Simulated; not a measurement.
# Ge3Sb2Te6: Al on a Sb site

What does Al on a Sb site do to the electrons of Ge3Sb2Te6 (R3m host)? The defect is relaxed in a supercell and its densities are compared with the perfect crystal's.

Method: DFT PBE, scalar-relativistic, plane waves, PAW.

## Step 1: The system as given

The structure is trigonal, space group R3m (No. 160). The conventional cell has a = 4.260 Å, b = 4.260 Å, c = 64.931 Å, α = 90.00°, β = 90.00°, γ = 120.00°. Around Ge (site symmetry 3m) lie 6 Te at 2.84 to 3.29 Å. Ge (site symmetry 3m) has 3 Te at 2.84 Å in its first shell of neighbours. Sb (site symmetry 3m) is surrounded by 6 Te at 3.01 to 3.21 Å. Around Sb (site symmetry 3m) lie 6 Te at 3.02 to 3.18 Å. Around Te (site symmetry 3m) lie 6 Sb at 3.18 to 3.21 Å. Around Te (site symmetry 3m) lie 3 Sb at 3.01 Å and 3 Ge at 3.29 Å. Te (site symmetry 3m) is surrounded by 3 Ge at 2.84 Å. Only part of the 11 independent sites is listed.

Coordinates:

```
CELL_PARAMETERS angstrom
-4.25954 -7.37773 0.00000
4.25954 -7.37773 0.00000
0.00000 -2.45924 21.64357
ATOMIC_POSITIONS crystal
Ge 0.77064 0.77064 0.37618
Ge 0.77064 0.27064 0.37618
Ge 0.27064 0.77064 0.37618
Ge 0.27064 0.27064 0.37618
Ge 0.63297 0.63297 0.20217
Ge 0.63297 0.13297 0.20217
Ge 0.13297 0.63297 0.20217
Ge 0.13297 0.13297 0.20217
Ge 0.67870 0.67870 0.92781
Ge 0.67870 0.17870 0.92781
Ge 0.17870 0.67870 0.92781
Ge 0.17870 0.17870 0.92781
Sb 0.54223 0.54223 0.74663
Sb 0.54223 0.04223 0.74663
Sb 0.04223 0.54223 0.74663
Sb 0.04223 0.04223 0.74663
Sb 0.90696 0.90696 0.55823
Sb 0.90696 0.40696 0.55823
Sb 0.40696 0.90696 0.55823
Sb 0.40696 0.40696 0.55823
Te 0.72473 0.72473 0.65163
Te 0.72473 0.22473 0.65163
Te 0.22473 0.72473 0.65163
Te 0.22473 0.22473 0.65163
Te 0.86219 0.86219 0.82684
Te 0.86219 0.36219 0.82684
Te 0.36219 0.86219 0.82684
Te 0.36219 0.36219 0.82684
Te 0.94826 0.94826 0.31043
Te 0.94826 0.44826 0.31043
Te 0.44826 0.94826 0.31043
Te 0.44826 0.44826 0.31043
Te 0.50116 0.50116 0.99306
Te 0.50116 0.00116 0.99306
Te 0.00116 0.50116 0.99306
Te 0.00116 0.00116 0.99306
Te 0.58714 0.58714 0.47715
Te 0.58714 0.08714 0.47715
Te 0.08714 0.58714 0.47715
Te 0.08714 0.08714 0.47715
Te 0.81052 0.81052 0.13687
Te 0.81052 0.31052 0.13687
Te 0.31052 0.81052 0.13687
Te 0.31052 0.31052 0.13687
```

The runs take a perfect supercell of 44 atoms; the defect goes to fractional position (0.542, 0.542, 0.747).

## Step 2: The perfect supercell

input.yaml

```yaml
crystal:
  lattice:
    - [-4.259536, -7.377732, 0.0]
    - [4.259536, -7.377732, 0.0]
    - [0.0, -2.459244, 21.643568]
  atoms:
    - { symbol: Ge, position: [0.770636, 0.770636, 0.376184] }
    - { symbol: Ge, position: [0.770636, 0.270636, 0.376184] }
    - { symbol: Ge, position: [0.270636, 0.770636, 0.376184] }
    - { symbol: Ge, position: [0.270636, 0.270636, 0.376184] }
    - { symbol: Ge, position: [0.632972, 0.632972, 0.202168] }
    - { symbol: Ge, position: [0.632972, 0.132972, 0.202168] }
    - { symbol: Ge, position: [0.132972, 0.632972, 0.202168] }
    - { symbol: Ge, position: [0.132972, 0.132972, 0.202168] }
    - { symbol: Ge, position: [0.678698, 0.678698, 0.927812] }
    - { symbol: Ge, position: [0.678698, 0.178698, 0.927812] }
    - { symbol: Ge, position: [0.178698, 0.678698, 0.927812] }
    - { symbol: Ge, position: [0.178698, 0.178698, 0.927812] }
    - { symbol: Sb, position: [0.542228, 0.542228, 0.746632] }
    - { symbol: Sb, position: [0.542228, 0.042228, 0.746632] }
    - { symbol: Sb, position: [0.042228, 0.542228, 0.746632] }
    - { symbol: Sb, position: [0.042228, 0.042228, 0.746632] }
    - { symbol: Sb, position: [0.906961, 0.906961, 0.558234] }
    - { symbol: Sb, position: [0.906961, 0.406961, 0.558234] }
    - { symbol: Sb, position: [0.406961, 0.906961, 0.558234] }
    - { symbol: Sb, position: [0.406961, 0.406961, 0.558234] }
    - { symbol: Te, position: [0.724728, 0.724728, 0.651631] }
    - { symbol: Te, position: [0.724728, 0.224728, 0.651631] }
    - { symbol: Te, position: [0.224728, 0.724728, 0.651631] }
    - { symbol: Te, position: [0.224728, 0.224728, 0.651631] }
    - { symbol: Te, position: [0.862194, 0.862194, 0.826836] }
    - { symbol: Te, position: [0.862194, 0.362194, 0.826836] }
    - { symbol: Te, position: [0.362194, 0.862194, 0.826836] }
    - { symbol: Te, position: [0.362194, 0.362194, 0.826836] }
    - { symbol: Te, position: [0.948262, 0.948262, 0.310428] }
    - { symbol: Te, position: [0.948262, 0.448262, 0.310428] }
    - { symbol: Te, position: [0.448262, 0.948262, 0.310428] }
    - { symbol: Te, position: [0.448262, 0.448262, 0.310428] }
    - { symbol: Te, position: [0.501156, 0.501156, 0.993063] }
    - { symbol: Te, position: [0.501156, 0.001156, 0.993063] }
    - { symbol: Te, position: [0.001156, 0.501156, 0.993063] }
    - { symbol: Te, position: [0.001156, 0.001156, 0.993063] }
    - { symbol: Te, position: [0.587142, 0.587142, 0.477147] }
    - { symbol: Te, position: [0.587142, 0.087142, 0.477147] }
    - { symbol: Te, position: [0.087142, 0.587142, 0.477147] }
    - { symbol: Te, position: [0.087142, 0.087142, 0.477147] }
    - { symbol: Te, position: [0.810522, 0.810522, 0.136868] }
    - { symbol: Te, position: [0.810522, 0.310522, 0.136868] }
    - { symbol: Te, position: [0.310522, 0.810522, 0.136868] }
    - { symbol: Te, position: [0.310522, 0.310522, 0.136868] }
basis:
  ecutwfc: 420
  fft_grid_basis: typed
kpoints:
  mp_grid: { grid: [2, 2, 1] }
hamiltonian:
  xc: pbe
  pseudopotentials: { kind: paw }
scf:
  occupations: { method: gaussian, width: 0.05 }
output:
  forces: true
  stress: false
  eigenvalues: true
  bader: false
  write_density: true
  volumetric_format: npy
```

Started as:

```
$ dft run input.yaml --threads 8 --pin off --max-ram 16384MiB --backend cpu --events-out ev --progress --plain --runs-dir out
```

What it wrote, shortened:

```text
Warning: RAYON_NUM_THREADS=8 ignored (pool sized by the plan → 8); use --threads N
[...]
Pseudopotentials: kind: paw
Pseudopotential: Ge, paw, valence charge 14, recommended cutoff 420 eV (normal), Ge.paw
Pseudopotential: Sb, paw, valence charge 15, recommended cutoff 420 eV (normal), Sb.paw
Pseudopotential: Te, paw, valence charge 16, recommended cutoff 420 eV (normal), Te.paw
Functional definition: PBE
[...]
Crystal: 44 atoms, lattice volume = 1360.329 Å³
Basis set: ecut = 420 eV, 26641 PW (Γ), exchange–correlation on 120×120×300 points (8 copies of the dense FFT grid, shifted against one another)
Bands: 404, of which v1, the nominal top of the filled ones, is band 336 counted from 1 (335 counted from 0)
[...]
SCF converged after 9 iterations
Free energy (F): -270939.001596 eV
[...]
E sigma→0 (E₀):  -270939.001097 eV
Entropy (-TS):   -0.000998 eV (-0.023 meV/atom)
Fermi energy:    8.736072 eV
[...]
--- Forces (eV/Å), atoms counted from 1 ---
  atom   1  Ge     0.00000000    -0.00192545    -0.17428016
  atom   2  Ge     0.00000000    -0.00192545    -0.17428016
  atom   3  Ge     0.00000000    -0.00192545    -0.17428016
  atom   4  Ge     0.00000000    -0.00192545    -0.17428016
  atom   5  Ge     0.00000000    -0.02968185    -0.09588345
  atom   6  Ge     0.00000000    -0.02968185    -0.09588345
  atom   7  Ge     0.00000000    -0.02968185    -0.09588345
  atom   8  Ge     0.00000000    -0.02968185    -0.09588345
[...]
--- Band table (eV) ---
[...]
```

Wall time 23 s (8 threads of Arm Neoverse V1, shared host); peak memory 6.9 GiB.

[end of part 1 of 3]
